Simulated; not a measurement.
# Ti: a line through a two-coordinate scan

One line of a two-coordinate grid on Ti (P6/mmm, No. 191; 3 atoms in the cell): lattice constant a (and b) is varied, at lattice constant c = 2.605 Å.

Program: an electronic-structure code. Level of theory: DFT PBE, scalar-relativistic, plane waves, PAW. These are calculated values, not measurements.

17 further runs of the same task are left out: 17 set aside as unsound or not needed. Runs told in other sessions of the task aren't counted.

### Step 1. The system as given

It takes space group P6/mmm (No. 191, hexagonal). Conventional cell: a = 4.579 Å, b = 4.579 Å, c = 2.832 Å, α = 90.00°, β = 90.00°, γ = 120.00°. Around Ti (site symmetry 6/mmm) lie 14 Ti at 2.83 to 3.00 Å. Ti (site symmetry -6m2) is surrounded by 11 Ti at 2.64 to 3.00 Å.

As a file:

```xyz
3
Lattice="4.5791 0.0000 0.0000 -2.2895 3.9656 0.0000 0.0000 0.0000 2.8318" Properties=species:S:1:pos:R:3 pbc="T T T"
Ti    0.0000    0.0000    0.0000
Ti    0.0000    2.6437    1.4159
Ti    2.2895    1.3219    1.4159
```

It goes back to an entry of the Materials Project, which need not be the stable form.

This cell was relaxed beforehand with the same method: volume 17.14 Å³/atom, gap on the mesh none (metal).

### Step 2. What is varied

The energy is mapped over the lattice constants a and c of the conventional cell.

Second coordinate, lattice constant c: 7 values from 2.492 to 3.172 Å.

Nothing else is relaxed (symmetry fixes all fractional coordinates). Energies count from the relaxed crystal. Points are written as (first, second).

### Step 3. Point (4.442 Å, 2.605 Å)

input.yaml reads:

```yaml
crystal:
  lattice:
    - [4.4417, 0.0, 0.0]
    - [-2.22085, 3.846625036, 0.0]
    - [0.0, 0.0, 2.6052]
  atoms:
    - { symbol: Ti, position: [0.0, 0.0, 0.0] }
    - { symbol: Ti, position: [0.3333333333, 0.6666666667, 0.5] }
    - { symbol: Ti, position: [0.6666666667, 0.3333333333, 0.5] }
basis:
  ecutwfc: 520.0
kpoints:
  mp_grid: { grid: [12, 12, 14] }
hamiltonian:
  xc: pbe
  pseudopotentials: { kind: paw, paw: { folder: soft_1 } }
scf:
  occupations: { method: gaussian, width: 0.15 }
output:
  forces: true
  stress: true
  eigenvalues: true
```

Command:

```console
$ dft run input.yaml --threads 2 --pin off --max-ram 4096MiB --backend cpu --events-out ev --progress --plain --runs-dir out
```

The program printed (excerpt; [...] marks lines left out):

```text
Warning: RAYON_NUM_THREADS=2 ignored (pool sized by the plan → 2); use --threads N
[...]
Pseudopotentials: kind: paw
Pseudopotential: Ti, paw, valence charge 12, recommended cutoff 420 eV (normal), <dir>
Functional definition: PBE
[...]
Crystal: 3 atoms, lattice volume = 44.511 Å³
Basis set: ecut = 520 eV, 1191 PW (Γ), exchange–correlation on 72×72×40 points (8 copies of the dense FFT grid, shifted against one another)
Bands: 22, of which v1, the nominal top of the filled ones, is band 18 counted from 1 (17 counted from 0)
Symmetry: 24 space group operations
Space group: P6/mmm (ITA 191), of the structure as read, at distance tolerance 3.5e-5 Å
k-points: 152 of 2016
[...]
SCF iter   1: F=—  HF=-7499.103323 eV  |F-HF|=—  |Δ(HF+E_count)|=         —  Δρ=6.06e-2  dr2=1.74e0  ethr=3.10e-3  ⟨swp⟩=3.3  Hψ=11441  notcnv=0
[...]
SCF iter   8: F=-7498.561692 eV  HF=-7498.561692 eV  |F-HF|=2.61e-9  |Δ(HF+E_count)|=   5.13e-8  Δρ=2.89e-6  dr2=3.24e-9  ethr=2.78e-10  ⟨swp⟩=5.1  Hψ=13435  notcnv=0
[...]
SCF converged after 8 iterations
Free energy (F): -7498.561692 eV
[...]
E sigma→0 (E₀):  -7498.545455 eV
Entropy (-TS):   -0.032475 eV (-10.825 meV/atom)
Fermi energy:    15.711386 eV
[...]
--- Forces (eV/Å), atoms counted from 1 ---
  atom   1  Ti    -0.00000000    -0.00000000     0.00000000
  atom   2  Ti     0.00000000     0.00000000     0.00000000
  atom   3  Ti     0.00000000    -0.00000000     0.00000000
[...]
--- Stress (GPa, compression-positive) ---
       16.639362      -0.000000       0.000000
       -0.000000      16.639362       0.000000
        0.000000       0.000000      30.852867
  P = ⅓ Tr σ = 21.3772 GPa (213.772 kbar)
--- Band table (eV; the first three rows and the last of 152) ---
  k-point 0: bands = ["-40.7464", "-40.5061", "-40.3089", "-17.1293", "-17.1293", "-17.1177", "-17.1177", "-16.4837", "-16.2900", "-16.2900", "-16.2694", "-16.1930", "9.4778", "13.5093", "14.9778", "14.9778", "15.0522", "15.0522", "15.5023", "16.1986", "17.1944", "17.1944"]
[...]
```

Run time: 10 s. Hardware: 2 threads of Arm Neoverse N1, shared host; peak memory 0.42 GiB.

On the map this point reads 160 meV/atom.

### Step 4. Grid point (4.487 Å, 2.605 Å)

input.yaml, as its differences from that of step 3:

```diff
@@ -2,4 +2,4 @@
   lattice:
-    - [4.4417, 0.0, 0.0]
-    - [-2.22085, 3.846625036, 0.0]
+    - [4.4875, 0.0, 0.0]
+    - [-2.24375, 3.8862889995, 0.0]
     - [0.0, 0.0, 2.6052]
```

Command:

```console
$ dft run input.yaml --threads 2 --pin off --max-ram 4096MiB --backend cpu --events-out ev --progress --plain --runs-dir out
```

The program printed (excerpt; [...] marks lines left out):

```text
[...]
SCF converged after 7 iterations
Free energy (F): -7498.645797 eV
[...]
E sigma→0 (E₀):  -7498.628361 eV
Entropy (-TS):   -0.034873 eV (-11.624 meV/atom)
Fermi energy:    15.332160 eV
[...]
--- Forces (eV/Å), atoms counted from 1 ---
  atom   1  Ti     0.00000000     0.00000000     0.00000000
  atom   2  Ti     0.00000000     0.00000000     0.00000000
  atom   3  Ti     0.00000000    -0.00000000     0.00000000
[...]
--- Stress (GPa, compression-positive) ---
       12.645695       0.000000       0.000000
        0.000000      12.645695       0.000000
        0.000000       0.000000      28.344841
  P = ⅓ Tr σ = 17.8787 GPa (178.787 kbar)
--- Band table (eV; the first three rows and the last of 152) ---
  k-point 0: bands = ["-41.1407", "-40.9112", "-40.7303", "-17.5150", "-17.5150", "-17.4852", "-17.4852", "-16.8760", "-16.7249", "-16.7249", "-16.6805", "-16.6093", "9.1434", "13.2149", "14.5970", "14.5970", "14.6705", "14.6705", "15.0767", "15.7608", "16.7917", "16.7917"]
[...]
```

Wall time 12 s (2 threads of Arm Neoverse N1, shared host); peak memory 0.43 GiB.

That is 132 meV/atom from the zero.

### Step 5. Changed: dr2_threshold 1.0e-11, mixing.algorithm broyden, mixing.beta 0.5, mixing.ndim 4, ecutwfc left out

input.yaml, as its differences from that of step 4:

```diff
@@ -9,4 +9,2 @@
     - { symbol: Ti, position: [0.6666666667, 0.3333333333, 0.5] }
-basis:
-  ecutwfc: 520.0
 kpoints:
@@ -18,5 +16,7 @@
   occupations: { method: gaussian, width: 0.15 }
+  convergence: { dr2_threshold: 1.0e-11 }
+  mixing: { algorithm: broyden, beta: 0.5, ndim: 4 }
 output:
   forces: true
+  eigenvalues: true
   stress: true
-  eigenvalues: true
```

Command:

```console
$ dft run input.yaml --threads 2 --pin off --max-ram 4096MiB --backend cpu --events-out ev --progress --plain --runs-dir out
```

The program printed (excerpt; [...] marks lines left out):

```text
Warning: RAYON_NUM_THREADS=2 ignored (pool sized by the plan → 2); use --threads N
[...]
[... 3 set-up lines as earlier in the session ...]
[...]
Crystal: 3 atoms, lattice volume = 45.434 Å³
Basis set: ecut = 420 eV, 903 PW (Γ), exchange–correlation on 60×60×36 points (8 copies of the dense FFT grid, shifted against one another)
Bands: 22, of which v1, the nominal top of the filled ones, is band 18 counted from 1 (17 counted from 0)
[... 1 set-up line as earlier in the session ...]
Space group: P6/mmm (ITA 191), of the structure as read, at distance tolerance 3.6e-5 Å
k-points: 152 of 2016
[...]
SCF iter   1: F=—  HF=-7499.190446 eV  |F-HF|=—  |Δ(HF+E_count)|=         —  Δρ=6.03e-2  dr2=1.76e0  ethr=3.10e-3  ⟨swp⟩=3.3  Hψ=11395  notcnv=0
[...]
SCF converged after 15 iterations
Stability not checked: this state was not tested for a lower state beside it, because the mixer in use, unlike msr1, does not test its closes by its own steps (another_mixer; see scf.mixing.algorithm and scf.lower_state_search)
Free energy (F): -7498.639774 eV
[...]
E sigma→0 (E₀):  -7498.622326 eV
Entropy (-TS):   -0.034896 eV (-11.632 meV/atom)
Fermi energy:    15.333457 eV
[...]
--- Forces (eV/Å), atoms counted from 1 ---
  atom   1  Ti     0.00000000     0.00000000     0.00000000
  atom   2  Ti     0.00000000     0.00000000     0.00000000
  atom   3  Ti    -0.00000000    -0.00000000     0.00000000
[...]
--- Stress (GPa, compression-positive) ---
       12.659666      -0.000000       0.000000
        0.000000      12.659666       0.000000
        0.000000       0.000000      28.364821
  P = ⅓ Tr σ = 17.8947 GPa (178.947 kbar)
--- Band table (eV; the first three rows and the last of 152) ---
[... band rows left out ...]
[...]
```

Wall time 14 s (2 threads of Arm Neoverse N1, shared host); peak memory 0.38 GiB.

| run | ending | energy change | pressure (GPa) | gap (eV) | force (eV/Å) | cycles | time |
| --- | --- | --- | --- | --- | --- | --- | --- |
| step 4 | converged | 0 | 17.9 | 0.00 | 0.00 | 7 | 12 s |
| variant | converged | +2.0 meV/atom | 17.9 | 0.00 | 0.00 | 15 | 14 s |

Changing the convergence setting, mixing and cutoff moves the energy by +2.0 meV/atom. 

### Step 6. Point (4.533 Å, 2.605 Å)

input.yaml, as its differences from that of step 4:

```diff
@@ -2,4 +2,4 @@
   lattice:
-    - [4.4875, 0.0, 0.0]
-    - [-2.24375, 3.8862889995, 0.0]
+    - [4.5333, 0.0, 0.0]
+    - [-2.26665, 3.925952963, 0.0]
     - [0.0, 0.0, 2.6052]
```

Command:

```console
$ dft run input.yaml --threads 2 --pin off --max-ram 4096MiB --backend cpu --events-out ev --progress --plain --runs-dir out
```

The program printed (excerpt; [...] marks lines left out):

```text
Warning: RAYON_NUM_THREADS=2 ignored (pool sized by the plan → 2); use --threads N
[...]
[... 3 set-up lines as earlier in the session ...]
[...]
Crystal: 3 atoms, lattice volume = 46.366 Å³
Basis set: ecut = 520 eV, 1263 PW (Γ), exchange–correlation on 72×72×40 points (8 copies of the dense FFT grid, shifted against one another)
Bands: 22, of which v1, the nominal top of the filled ones, is band 18 counted from 1 (17 counted from 0)
[... 2 set-up lines as earlier in the session ...]
k-points: 152 of 2016
[...]
SCF iter   1: F=—  HF=-7499.263190 eV  |F-HF|=—  |Δ(HF+E_count)|=         —  Δρ=5.99e-2  dr2=1.77e0  ethr=3.10e-3  ⟨swp⟩=3.3  Hψ=11415  notcnv=0
[...]
SCF iter   8: F=-7498.708790 eV  HF=-7498.708790 eV  |F-HF|=1.33e-9  |Δ(HF+E_count)|=   1.60e-8  Δρ=2.08e-6  dr2=1.96e-9  ethr=2.78e-10  ⟨swp⟩=4.6  Hψ=12477  notcnv=0
[...]
SCF converged after 8 iterations
Free energy (F): -7498.708790 eV
[...]
E sigma→0 (E₀):  -7498.689305 eV
Entropy (-TS):   -0.038969 eV (-12.990 meV/atom)
Fermi energy:    14.967639 eV
[...]
--- Forces (eV/Å), atoms counted from 1 ---
  atom   1  Ti     0.00000000     0.00000000     0.00000000
  atom   2  Ti     0.00000000     0.00000000     0.00000000
  atom   3  Ti    -0.00000000    -0.00000000    -0.00000000
[...]
--- Stress (GPa, compression-positive) ---
        9.090590       0.000000      -0.000000
        0.000000       9.090590      -0.000000
       -0.000000      -0.000000      25.694555
  P = ⅓ Tr σ = 14.6252 GPa (146.252 kbar)
--- Band table (eV; the first three rows and the last of 152) ---
  k-point 0: bands = ["-41.5243", "-41.3053", "-41.1400", "-17.8895", "-17.8895", "-17.8457", "-17.8457", "-17.2582", "-17.1471", "-17.1471", "-17.0800", "-17.0142", "8.8217", "12.9246", "14.2288", "14.2288", "14.3007", "14.3007", "14.6628", "15.3359", "16.4005", "16.4005"]
[...]
```

It took 10 s on 2 threads of Arm Neoverse N1, shared host; peak memory 0.42 GiB.

On the map this point reads 111 meV/atom.

### Step 7. The run at (4.579 Å, 2.605 Å)

input.yaml, as its differences from that of step 6:

```diff
@@ -2,4 +2,4 @@
   lattice:
-    - [4.5333, 0.0, 0.0]
-    - [-2.26665, 3.925952963, 0.0]
+    - [4.5790987804, 0.0, 0.0]
+    - [-2.2895493902, 3.9656158702, 0.0]
     - [0.0, 0.0, 2.6052]
```

Command:

```console
$ dft run input.yaml --threads 2 --pin off --max-ram 4096MiB --backend cpu --events-out ev --progress --plain --runs-dir out
```

The program printed (excerpt; [...] marks lines left out):

```text
[...]
SCF converged after 7 iterations
Free energy (F): -7498.752847 eV
[...]
E sigma→0 (E₀):  -7498.730677 eV
Entropy (-TS):   -0.044340 eV (-14.780 meV/atom)
Fermi energy:    14.618186 eV
[...]
--- Forces (eV/Å), atoms counted from 1 ---
  atom   1  Ti    -0.00000000     0.00000000     0.00000000
  atom   2  Ti     0.00000000     0.00000000     0.00000000
  atom   3  Ti    -0.00000000    -0.00000000    -0.00000000
[...]
--- Stress (GPa, compression-positive) ---
        5.979306       0.000000      -0.000000
        0.000000       5.979306      -0.000000
       -0.000000      -0.000000      22.830234
  P = ⅓ Tr σ = 11.5963 GPa (115.963 kbar)
--- Band table (eV; the first three rows and the last of 152) ---
  k-point 0: bands = ["-41.8967", "-41.6890", "-41.5388", "-18.2524", "-18.2524", "-18.1993", "-18.1993", "-17.6300", "-17.5571", "-17.5571", "-17.4682", "-17.4082", "8.5121", "12.6384", "13.8726", "13.8726", "13.9420", "13.9420", "14.2604", "14.9237", "16.0201", "16.0201"]
[...]
```

Wall time 9.7 s (2 threads of Arm Neoverse N1, shared host); peak memory 0.43 GiB.

That is 97 meV/atom from the zero.

(Continued in part 2 of 2.)
